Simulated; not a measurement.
# TeMoS4: from a guess to a relaxed structure, part 2 of 2

Aim: relax a trial structure of TeMoS4 and see where it ends.

DFT PBE, scalar-relativistic, plane waves, PAW. Earlier steps stand in the parts before.

## 4. Relaxation on the finer mesh

The end of the coarse run is made exact in the group found at a tolerance of 0.06 Å and reduced to its primitive cell.

Contents of input.yaml:

```yaml
crystal:
  lattice:
    - [0.0, 4.8121851586, 4.8121851586]
    - [4.8121851586, 0.0, 4.8121851586]
    - [4.8121851586, 4.8121851586, 0.0]
  atoms:
    - { symbol: Te, position: [0.5, 0.5, 0.5] }
    - { symbol: Mo, position: [0.0, 0.0, 0.0], spin: 4.98 }
    - { symbol: S, position: [0.3612634681, 0.3612634681, 0.3612634681], spin: -0.15 }
    - { symbol: S, position: [0.3612634681, 0.9162095957, 0.3612634681], spin: -0.15 }
    - { symbol: S, position: [0.3612634681, 0.3612634681, 0.9162095957], spin: -0.15 }
    - { symbol: S, position: [0.9162095957, 0.3612634681, 0.3612634681], spin: -0.15 }
basis:
  ecutwfc: 420
kpoints:
  mp_grid: { grid: [8, 8, 8] }
hamiltonian:
  xc: pbe
scf:
  occupations: { method: gaussian, width: 0.1 }
output:
  forces: true
  stress: true
  eigenvalues: true
  populations: true
  write_density: true
  write_potential: true
  elf: true
  volumetric_format: npy
magnetization:
  spin_polarized: true
relax:
  adjacent_minimum: "off"
  f_tol: 0.01
  max_steps: 80
  cell: { stress_tol: 0.05 }
```

Run with:

```sh
$ dft run input.yaml --threads 1 --pin off --max-ram 2560MiB --backend cpu --events-out ev --progress --plain --runs-dir out
```

The program printed:

```text
Warning: RAYON_NUM_THREADS=1 ignored (pool sized by the plan → 1); use --threads N
Engine: dft, x86_64-unknown-linux-gnu
Pseudopotentials: kind: paw
Pseudopotential: Te, paw, valence charge 16, recommended cutoff 420 eV (normal), Te.paw
Pseudopotential: Mo, paw, valence charge 14, recommended cutoff 420 eV (normal), Mo.paw
Pseudopotential: S, paw, valence charge 6, recommended cutoff 420 eV (normal), S.paw
Functional definition: PBE
  parameter kappa = 0.804
  parameter beta = 0.06672455060314922
  exchange = pbe_x(kappa = kappa, mu = beta*pi^2/3)
  correlation = pbe_c(beta = beta)
Crystal: 6 atoms, lattice volume = 222.873 Å³
Basis set: ecut = 420 eV, 4285 PW (Γ), exchange–correlation on 96×96×96 points (8 copies of the dense FFT grid, shifted against one another)
Bands: 36, of which v1, the nominal top of the filled ones, is band 27 counted from 1 (26 counted from 0)
Symmetry: 24 space group operations
Space group: F-43m (ITA 216), of the structure as read, at distance tolerance 6.1e-5 Å
Magnetic group: BNS 216.74 (UNI 1576), of the structure as read, at distance tolerance 6.1e-5 Å
k-points: 29 of 512 (time reversal used)
Non-local potential: Te, projectors of the file, l = 0: 2, l = 1: 2, l = 2: 2, l = 3: 2
Non-local potential: Mo, projectors of the file, l = 0: 3, l = 1: 2, l = 2: 2, l = 3: 1
Non-local potential: S, projectors of the file, l = 0: 2, l = 1: 2, l = 2: 2
PAW form: soft (Blöchl's): semilocal exchange-correlation on the pseudo side does not see the compensation charge
PAW one-centre angular grid: Te, 590 points (default); XC on 64 Gauss nodes
PAW one-centre angular grid: Mo, 590 points (default); XC on 64 Gauss nodes
PAW one-centre angular grid: S, 110 points (default); XC on 64 Gauss nodes
Starting moments: Σ|m| = 5.58 μB on 5 of 6 sites
Initial wavefunctions: pseudopotential atomic-orbital guess
Functional: x = pbe(κ = 0.804, μ = 0.2195149727645171), c = pbe(β = 0.06672455060314922)
SCF iter   1: F=—  HF=-15534.455886 eV  |F-HF|=—  |Δ(HF+E_count)|=         —  Δρ=1.69e-2 (↑1.69e-2 ↓1.57e-2)  dr2=4.74e0  dr2_m=4.13e-2  M=3.998 μB ∫|m|=5.038 μB  β_m=0.30  ethr=3.10e-3  ⟨swp⟩=8.4  Hψ=9285  notcnv=0
Mixer restart at iter 1: flushing history
preconditioner: auto → none  [metal: Δε(μ)=0.007 eV  Ē_g=7.981 eV  σ=0.100 eV  W_gap=0.04  n_scr=26 (ndim 8)  ℏωp=14.9 eV  f_vac=0.158  D(μ)=10.58/eV (n_scr^D=112)  sad-step TF]
SCF iter   2: F=—  HF=-15535.628833 eV  |F-HF|=—  |Δ(HF+E_count)|=    1.17e0  Δρ=1.33e-2 (↑1.33e-2 ↓1.23e-2)  dr2=3.39e0  dr2_m=1.89e-2  M=3.985 μB ∫|m|=5.002 μB  β_m=0.46  ethr=3.10e-3  ⟨swp⟩=2.0  Hψ=2911  notcnv=0  defer=65
SCF iter   3: F=—  HF=-15535.665554 eV  |F-HF|=—  |Δ(HF+E_count)|=   3.67e-2  Δρ=1.20e-2 (↑1.20e-2 ↓3.48e-3)  dr2=8.31e-1  dr2_m=7.32e-2  M=4.214 μB ∫|m|=5.529 μB  β_m=0.50  ethr=3.10e-3  ⟨swp⟩=3.6  Hψ=4160  notcnv=0  defer=97
SCF iter   4: F=—  HF=-15535.823948 eV  |F-HF|=—  |Δ(HF+E_count)|=   1.58e-1  Δρ=3.47e-3 (↑3.47e-3 ↓2.23e-3)  dr2=5.89e-2  dr2_m=8.04e-3  M=4.080 μB ∫|m|=5.387 μB  β_m=0.56  ethr=1.54e-3  ⟨swp⟩=3.0  Hψ=3375  notcnv=0  defer=120
SCF iter   5: F=—  HF=-15536.012362 eV  |F-HF|=—  |Δ(HF+E_count)|=         —  Δρ=4.37e-3 (↑4.37e-3 ↓1.46e-3)  dr2=1.17e-1  dr2_m=1.26e-2  M=4.063 μB ∫|m|=5.689 μB  β_m=0.56  ethr=1.09e-4  ⟨swp⟩=3.0  Hψ=3927  notcnv=0  defer=120
Mixer restart at iter 5: flushing history
SCF iter   6: F=—  HF=-15536.065181 eV  |F-HF|=—  |Δ(HF+E_count)|=   5.28e-2  Δρ=4.28e-3 (↑4.28e-3 ↓1.55e-3)  dr2=2.08e-1  dr2_m=6.30e-3  M=3.998 μB ∫|m|=5.436 μB  β_m=0.35  ethr=1.09e-4  ⟨swp⟩=3.0  Hψ=4124  notcnv=0  defer=120
SCF iter   7: F=—  HF=-15536.029178 eV  |F-HF|=—  |Δ(HF+E_count)|=   3.60e-2  Δρ=9.47e-4 (↑9.47e-4 ↓6.69e-4)  dr2=3.17e-3  dr2_m=8.78e-4  M=4.026 μB ∫|m|=5.608 μB  β_m=0.63  ethr=1.09e-4  ⟨swp⟩=2.2  Hψ=3240  notcnv=0  defer=119
SCF iter   8: F=—  HF=-15536.032792 eV  |F-HF|=—  |Δ(HF+E_count)|=   3.61e-3  Δρ=4.88e-4 (↑4.88e-4 ↓4.33e-4)  dr2=3.32e-3  dr2_m=2.06e-4  M=4.022 μB ∫|m|=5.647 μB  β_m=0.53  ethr=5.87e-6  ⟨swp⟩=2.4  Hψ=3518  notcnv=0  defer=119
SCF iter   9: F=—  HF=-15536.032224 eV  |F-HF|=—  |Δ(HF+E_count)|=   5.68e-4  Δρ=2.25e-4 (↑2.25e-4 ↓1.07e-4)  dr2=2.53e-4  dr2_m=3.57e-5  M=4.017 μB ∫|m|=5.654 μB  β_m=0.73  ethr=5.87e-6  ⟨swp⟩=2.0  Hψ=2871  notcnv=0  defer=119
SCF iter  10: F=—  HF=-15536.032287 eV  |F-HF|=—  |Δ(HF+E_count)|=   6.32e-5  Δρ=5.85e-5 (↑5.85e-5 ↓2.84e-5)  dr2=8.54e-6  dr2_m=3.57e-6  M=4.018 μB ∫|m|=5.662 μB  β_m=0.73  ethr=4.68e-7  ⟨swp⟩=2.1  Hψ=2588  notcnv=0  defer=119
SCF iter  11: F=—  HF=-15536.032286 eV  |F-HF|=—  |Δ(HF+E_count)|=   6.25e-7  Δρ=1.93e-5 (↑1.93e-5 ↓1.12e-5)  dr2=1.18e-6  dr2_m=3.99e-7  M=4.017 μB ∫|m|=5.663 μB  β_m=0.73  ethr=1.58e-8  ⟨swp⟩=2.0  Hψ=3118  notcnv=0  defer=119
SCF iter  12: F=—  HF=-15536.032286 eV  |F-HF|=—  |Δ(HF+E_count)|=   8.31e-9  Δρ=3.63e-6 (↑3.63e-6 ↓2.81e-6)  dr2=4.76e-8  dr2_m=1.48e-8  M=4.017 μB ∫|m|=5.663 μB  β_m=0.82  ethr=2.18e-9  ⟨swp⟩=2.3  Hψ=3173  notcnv=0  defer=119
SCF iter  13: F=—  HF=-15536.032286 eV  |F-HF|=—  |Δ(HF+E_count)|=   5.80e-8  Δρ=1.15e-6 (↑1.15e-6 ↓6.26e-7)  dr2=9.64e-9  dr2_m=1.03e-9  M=4.017 μB ∫|m|=5.663 μB  β_m=0.91  ethr=8.81e-11  ⟨swp⟩=2.0  Hψ=3219  notcnv=0  defer=119
SCF iter  14: F=-15536.032286 eV  HF=-15536.032286 eV  |F-HF|=6.89e-10  |Δ(HF+E_count)|=   2.87e-9  Δρ=2.66e-7 (↑2.66e-7 ↓1.38e-7)  dr2=7.57e-10  dr2_m=3.26e-11  M=4.017 μB ∫|m|=5.663 μB  ethr=1.79e-11  ⟨swp⟩=12.9  Hψ=14192  notcnv=0
SCF 1 converged in 14 iterations: F = -15536.032286 eV  dr2 = 7.57e-10
relax step   1: F+E_penalty+E_count = -15536.03228626 eV  Δ(F+E_penalty+E_count) = +0.000e0 eV  max|allowed force component| = 7.582e-2 eV/Å  Δτ_max = 0.0000 Å  P = +0.421 GPa  Ω = 222.873 Å³  (14 SCF iters, dr2 threshold 1.00e-7 eV, accepted)
[... 15 lines left out ...]
relax step   2: F+E_penalty+E_count = -15536.03624225 eV  Δ(F+E_penalty+E_count) = -3.956e-3 eV  max|allowed force component| = 1.651e-2 eV/Å  Δτ_max = 0.0048 Å  P = +0.085 GPa  Ω = 224.483 Å³  energy of the carried Pulay correction = -1.025e-4 eV  (7 SCF iters, dr2 threshold 4.44e-7 eV, accepted)
[... 12 lines left out ...]
relax step   3: F+E_penalty+E_count = -15536.03641110 eV  Δ(F+E_penalty+E_count) = -1.688e-4 eV  max|allowed force component| = 8.840e-4 eV/Å  Δτ_max = 0.0016 Å  P = +0.001 GPa  Ω = 224.850 Å³  energy of the carried Pulay correction = -1.257e-4 eV  (7 SCF iters, dr2 threshold 1.79e-8 eV, accepted)
[... 13 lines left out ...]
relax step   4: F+E_penalty+E_count = -15536.03653308 eV  Δ(F+E_penalty+E_count) = -1.220e-4 eV  max|allowed force component| = 8.882e-4 eV/Å  Δτ_max = 0.0000 Å  P = +0.001 GPa  Ω = 224.850 Å³  stress off target by 8.50e-4 GPa  SCF on the basis re-selected at this cell (its energy is not comparable with the rows above)  (8 SCF iters)
basis re-selected at this cell: Δ(F+E_penalty+E_count) = -1.220e-4 eV, ΔP = -0.000 GPa vs the last step (what re-selecting the basis moved, of the pressure what is left beyond the Pulay correction that the steps carried, after the strain that the cell walked since its last selection, with what the two solves' SCF thresholds leave and, on support functions, any second-order correction that the steps lacked; it is no measure of the basis error at this ecutwfc). This SCF's stress stands 8.50e-4 GPa from its target on what of the cell is left free (relax.cell.stress_tol is 5.00e-2 GPa) and its largest allowed force component is 8.88e-4 eV/Å (relax.f_tol is 1.00e-2 eV/Å): within both
WARN: The input density's exchange-correlation potential varies sharply where the density is thin. Do not read a vacuum level from v_tot or v_xc, or from such a field of the output density. On a cell that repeats whose density bears no net charge and no dipole along the vacuum's axis use v_es (v_loc + v_h of the components); under efield.dipole_correction with no amplitude use v_es + v_field, which holds any external_charges[].barrier, or the levels of the report's work_function block, which leave it out; under a non-zero efield.amplitude the vacuum is tilted and has no level; on a cell that repeats and bears such a dipole with no correction it is tilted too, and efield.dipole_correction with no amplitude gives each side of its ramp a level where efield: is served; in a cell that repeats whose density bears a net charge (total_charge, or a fill off its count) it is curved and has none; of a slab under crystal.periodic whose density bears no net charge use v_es, which has a level on each side, short of where the two are joined; of another it falls or rises all the way out and has none; of a slab beside external_charges read slab_vacuum_level instead, which it has where they leave it neutral. The grid or the basis barely resolves most such structure, and the values can differ between equally converged runs; as a rule a tighter scf.convergence.dr2_threshold does not remove it. Where the density itself ripples (under the LDA too) a higher basis.ecutwfc lessens it. The files hold the spikes' plane waves up to the density's cutoff. Files: v_tot and the like, and their columns of v_z.tsv (output.write_potential); v_xc and the like, and their columns of v_comp_z.tsv (output.write_potential_components); where files of the output density stand in their place, no point of their own thin density is over the threshold below, and this is of outcome.potential() and, of a run that writes arrays (npy), the arrays of these names. Measured: with its Gaussian average of σ = 0.25 Å subtracted twice, the exchange-correlation potential is over 0.1 eV at 799 of the grid points where the equally averaged density (valence and model cores) is under 1e-3 e/Å³, and 2.54 eV at the most among them, at an averaged density of 3.7e-4 e/Å³. See output.write_potential in the manual, Limitations
SCF converged after 8 iterations
Magnetization: 4.0001 μB (29.0000 up, 25.0000 down)
Absolute magnetization: 5.6930 μB (∫|ρ↑−ρ↓|, with the PAW one-centre terms)
Spin contamination: 0.8037 ħ² per cell (⟨S²⟩ above its minimum at these occupations)
Per-site moments (μB) at R_I (Å): [(0.008798181805705189, 0.9594472231706279), (4.532654240254824, 1.6366109241998625), (-0.13646809620503386, 0.9594472231706282), (-0.13646809620503397, 0.9594472231706279), (-0.13646809620503364, 0.9594472231706279), (-0.1364680962050337, 0.9594472231706279)]
Free energy (F): -15536.036533 eV
Harris-Foulkes:  -15536.036533 eV  (|F-HF|=1.20e-10)
Internal energy: -15535.995290 eV  (E = F + TS)
E sigma→0 (E₀):  -15536.015912 eV
Entropy (-TS):   -0.041243 eV (-6.874 meV/atom)
Fermi energy:    2.597982 eV
--- Per-component energies (eV) ---
  E_band       = -737.322094
  E_kinetic    = 1041.492140
  E_local      = -4769.587673  (includes V_loc(G=0)·N_el)
  E_nonlocal   = -41.900202
  E_hartree    = 2126.568932
  E_xc         = -686.965571
  E_vxc        = -670.067370  (∫ρ·V_xc dr)
  E_paw        = -10269.807647  (= ΣΔE_a)
  E_vpaw       = -550.396815  (= ΣTr[D̂ρ^β])
  E_aug_tail   = -0.000129  (compensation charges beyond the density's cutoff)
  E_ewald      = -2935.795140
  E_smearing   = -0.041243  (= −TS)
  E_closure    = -0.000000  (closes the sum)
  Σ components = -15536.036533   (vs F -15536.036533, Δ=0.00e0)
--- Forces (eV/Å), atoms counted from 1 ---
  atom   1  Te    -0.00000000    -0.00000000     0.00000000
  atom   2  Mo    -0.00000000    -0.00000000    -0.00000000
  atom   3  S     -0.00088821    -0.00088821    -0.00088821
  atom   4  S      0.00088821    -0.00088821     0.00088821
  atom   5  S      0.00088821     0.00088821    -0.00088821
  atom   6  S     -0.00088821     0.00088821     0.00088821
  max |Σ_I F_I| component: 6.16e-17 eV/Å
--- Stress (GPa, compression-positive) ---
        0.000850      -0.000000      -0.000000
       -0.000000       0.000850       0.000000
       -0.000000       0.000000       0.000850
  P = ⅓ Tr σ = 0.0008 GPa (0.008 kbar)
--- Band table (eV; the first three rows and the last of 58) ---
  k-point 0 ↑: bands = ["-58.4817", "-35.7639", "-35.7639", "-35.7639", "-35.7290", "-35.7290", "-32.7662", "-32.7662", "-32.7662", "-12.3613", "-9.1119", "-9.1119", "-9.1119", "-7.3416", "-2.0273", "-2.0273", "-2.0273", "0.5131", "0.5131", "1.6602", "1.6602", "1.6602", "2.0804", "2.2819", "2.2819", "2.2819", "2.3259", "2.3259", "2.7833", "2.7833", "2.7833", "2.8455", "5.4098", "5.4098", "5.4098", "7.2054"]
[... 3 lines left out ...]
--- Relaxed structure (3 steps of the walk, 3 accepted, 1 SCFs on fresh bases) ---
  F+E_penalty+E_count = -15536.03653308 eV   max|allowed force component| = 8.882e-4 eV/Å   (the final SCF, on the basis selected at the relaxed cell)
  cell:  # Å, volume = 224.8500 Å³
    - [-4.649526980017226e-34, 4.826373906937966, 4.826373906937966]
    - [4.826373906937966, 1.6273344430060295e-33, 4.826373906937966]
    - [4.826373906937966, 4.826373906937966, 3.159130660395266e-33]
  atoms:
    - { symbol: Te, position: [0.5, 0.5, 0.5] }
    - { symbol: Mo, position: [5.6325875706792555e-21, 1.6897762712037892e-20, -9.387645951132135e-21] }
    - { symbol: S, position: [0.36088128742718356, 0.36088128742718356, 0.36088128742718356] }
    - { symbol: S, position: [0.36088128742718356, 0.9173561377184491, 0.3608812874271836] }
    - { symbol: S, position: [0.36088128742718356, 0.36088128742718356, 0.9173561377184491] }
    - { symbol: S, position: [0.9173561377184491, 0.36088128742718356, 0.3608812874271836] }
--- Löwdin populations: 6 sites ---
  site symbol       q [e]    m [muB]
     0     Te     14.6413     0.0347
     1     Mo     13.1718     4.8183
     2      S      6.4441    -0.2188
     3      S      6.4441    -0.2188
     4      S      6.4441    -0.2188
     5      S      6.4441    -0.2188
  spilling = 0.007600 (of n_electrons = 54.000000)
```

Run time: 6.9 min. Hardware: 1 thread of Intel Xeon at 2.50GHz (Skylake/Cascade Lake), shared host; peak memory 0.72 GiB.

Step by step:

```csv
step,E - E(step 1) (eV/cell),largest force component (eV/Å),pressure (GPa),volume (Å³)
1,0.0000,0.0758,0.42,222.87
2,-0.0040,0.0165,0.08,224.48
3,-0.0041,0.0009,0.00,224.85
4,-0.0042,0.0009,0.00,224.85
```

Step 1 is the start. Step 4 repeats the geometry before it on a plane-wave basis chosen anew for that cell, so its energy need not be comparable with the rows above.

Lengths and angles in the start's conventional setting:

|  | before | after | change |
| --- | --- | --- | --- |
| a (Å) | 9.624 | 9.653 | +0.3 % |
| b (Å) | 9.624 | 9.653 | +0.3 % |
| c (Å) | 9.624 | 9.653 | +0.3 % |
| volume (Å³/atom) | 37.15 | 37.47 | +0.9 % |
| shortest distance (Å) | 2.313 | 2.326 | +0.6 % |
| space group (0.01 Å) | F-43m | F-43m | same |

The run keeps the 24 symmetry operations of the start, so it could not have lowered the symmetry.

Site by site:

```
atom  moment in the atom's sphere (μB)  Löwdin electrons
 Te1                              0.01             14.64
 Mo2                              4.53             13.17
  S3                             -0.14              6.44
  S4                             -0.14              6.44
  S5                             -0.14              6.44
  S6                             -0.14              6.44
```

The Löwdin counts miss 0.41 of the 54 electrons, which the atomic orbitals do not span, so they are no charges.

The maps below are laid out on this run's own conventional cell (a, b, c = 9.653, 9.653, 9.653 Å).

Density in a lattice plane of the grid's cell (edges 9.65 and 9.65 Å, at 0.000 of the third edge), which holds Te and Mo.

Ten even steps from ' ' (0.02 e/Å³) to '@' (16.41 e/Å³):
```
--::                  ::==::                  ::
                                                
                                                
                                                
                                                
                                                
                                                
                                                
==::                  ::--::                  ::
@@++                ..------..                ++
==::                  ::--::                  ::
                                                
                                                
                                                
                                                
                                                
                                                
                                                
--::                  ::==::                  ::
----..                ++@@++                ..--
```
Columns run along the first of these edges and rows up along the second, over one cell in 24 and 20 even steps from the bottom left corner. Atoms in the plane (fractional): Te at (0.00, 0.50), Te at (0.50, 0.00), Mo at (0.00, 0.00), Mo at (0.50, 0.50).

ELF in the same plane.

Ten even steps from ' ' (0.04) to '@' (0.73):
```
@@@@##--      ..--++++--..--++++--..      --##@@
**++--..    --++******++++++******++--    ..--++
......      ==%%%%##++------++##%%%%==      ....
            ..**%%##==..  ..==##%%**..          
    ::==--..  ..--==::      ::==--..  ..--==::  
  ..==##%%**..                      ..**%%##==..
----++##%%%%==      ..........      ==%%%%##++--
++++******++--    ..--++**++--..    --++******++
..--++++--..      --##@@@@@@##--      ..--++++--
::  ====..      ..--%%@@--@@%%--..      ..====  
..--++++--..      --##@@@@@@##--      ..--++++--
++++******++--    ..--++**++--..    --++******++
----++##%%%%==      ..........      ==%%%%##++--
  ..==##%%**..                      ..**%%##==..
    ::==--..  ..--==::      ::==--..  ..--==::  
            ..**%%##==..  ..==##%%**..          
......      ==%%%%##++------++##%%%%==      ....
**++--..    --++******++++++******++--    ..--++
@@@@##--      ..--++++--..--++++--..      --##@@
--@@%%--..      ..====  ::  ====..      ..--%%@@
```
Columns run along the first of these edges and rows up along the second, over one cell in 24 and 20 even steps from the bottom left corner. Atoms in the plane (fractional): Te at (0.00, 0.50), Te at (0.50, 0.00), Mo at (0.00, 0.00), Mo at (0.50, 0.50).

Both are smooth fields of the valence electrons: close to the nuclei they are not physical.

Spin density (up less down) in a lattice plane of the grid's cell (edges 9.65 and 9.65 Å, at 0.000 of the third edge), which holds Te and Mo.

Ten even steps from '0' (-0.01 e/Å³) to '9' (1.03 e/Å³):
```
884100000000000000000148
321000000000000000000012
000000000000000000000000
000000000000000000000000
000000000000000000000000
000000000000000000000000
000000000000000000000000
000000000012321000000000
000000000148884100000000
000000000168986100000000
000000000148884100000000
000000000012321000000000
000000000000000000000000
000000000000000000000000
000000000000000000000000
000000000000000000000000
000000000000000000000000
321000000000000000000012
884100000000000000000148
986100000000000000000168
```
Columns run along the first of these edges and rows up along the second, over one cell in 24 and 20 even steps from the bottom left corner. Atoms in the plane (fractional): Te at (0.00, 0.50), Te at (0.50, 0.00), Mo at (0.00, 0.00), Mo at (0.50, 0.50).

Outside the cores ELF peaks at 0.91 beside S, off the lines to its neighbours, 0.8 Å from S.

## 5. What came out

This closing draws on all 2 parts. Changes of volume or cell count from the first structure of part 1.

```
                              quantity                                                                      value
symmetry at the end (tolerance 0.05 Å)                                                space group F-43m (No. 216)
                     conventional cell  a = 9.653 Å, b = 9.653 Å, c = 9.653 Å, α = 90.00°, β = 90.00°, γ = 90.00°
                                volume                                                              37.47 Å³/atom
              energy over the elements                                                              +1.37 eV/atom
                       gap on the mesh                                                               none (metal)
                          total moment                                                               4.00 μB/cell
```

**Reading.** The space group F-43m (No. 216) is kept, and the volume per atom grows by 55.1 % from the first guess. With a positive formation energy it can't be a ground state. No finished test with a distortion of lower symmetry is shown, so the end may be a saddle point. Spin-orbit coupling is left out for Te. Where forces pass 15 eV/Å atoms stand far too close, the PAW spheres overlap strongly and those numbers are rough. Other magnetic orders were not searched.
